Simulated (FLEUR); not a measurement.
Runs of FLEUR MaX-R8.1 (later development tree) on InPt. The structure is trigonal, space group R-3m (No. 166). The conventional cell has a = 3.165 Å, b = 3.165 Å, c = 12.986 Å, α = 90.00°, β = 90.00°, γ = 120.00°. Around Pt (site symmetry -3m) lie 6 In at 2.83 Å and 6 Pt at 3.16 Å. In (site symmetry -3m) has 6 Pt at 2.83 Å and 6 In at 3.16 Å as nearest neighbours. The cell comes from a database or a generator and needn't be the stable form of this composition.

| task | level | gmax | muffin-tin radii | max iterations | mixing factor | mixer | kmax | gap on the mesh (eV) | V0 of scaled cells (Å³/atom) | B0 (GPa) |
| --- | --- | --- | --- | --- | --- | --- | --- | --- | --- | --- |
| density of states | LDA | 13.7 1/bohr | Pt 2.66, In 2.21 bohr | 60 | 0.05 | Anderson | 4.43 1/bohr | none | - | - |
| density of states | TPSS | 13.7 1/bohr | Pt 2.66, In 2.21 bohr | 80 | 0.05 | Anderson | 4.43 1/bohr | none | - | - |
| single point | PBEsol | 14.1 1/bohr | Pt 2.64, In 2.16 bohr | 60 | 0.05 | Anderson | 4.54 1/bohr | none | - | - |
| density of states | SCAN | 13.7 1/bohr | Pt 2.66, In 2.21 bohr | 80 | 0.05 | Anderson | 4.43 1/bohr | none | - | - |
| equation of state | PBEsol | 14.1 1/bohr | Pt 2.64, In 2.16 bohr | - | - | - | 4.54 1/bohr | - | 17.86 | 154 |
| density of states | PBEsol | 13.7 1/bohr | Pt 2.66, In 2.21 bohr | 60 | 0.05 | Anderson | 4.43 1/bohr | none | - | - |
| equation of state | SCAN | 14.1 1/bohr | Pt 2.64, In 2.16 bohr | - | - | - | 4.54 1/bohr | - | 17.82 | (a) |
| density of states | r2SCAN | 13.7 1/bohr | Pt 2.66, In 2.21 bohr | 80 | 0.05 | Anderson | 4.43 1/bohr | none | - | - |

Alike in all rows: potentials or basis all-electron, FLAPW; no spin polarisation; cell as given; k mesh 10 × 10 × 10; smearing fermi-dirac 0.05 eV.

Problem. Fill in the values left out.

Solution. (a) 160.

Caveats: the meta-GGA is that of a development version, with a GGA for the radial functions and cores and without core tails (some runs); the cell was scaled at fixed shape and fractional positions, which overstates the stiffness of a crystal with free parameters, most of all of layers and chains (some runs).

A k mesh can miss the band edges, and the runs leave out spin-orbit coupling on In, Pt.

A gap of «none» marks a metal or a gap under the smearing width.

Not every run made on this cell is shown here.

Time and hardware: 6 of the runs behind this (FLEUR; inputs of 2 atoms) took 2.4 to 8.1 min of wall time each (median 3.6 min), on one thread of Arm Neoverse V2 or Intel Xeon Platinum 8259CL (Skylake/Cascade Lake). Of these: PBEsol single point, 8.1 min. Launch command of the longest: `inpgen -f crystal.txt -profile fastHighL; fleur_MPI`. The hosts were shared with other jobs, which can slow a run.
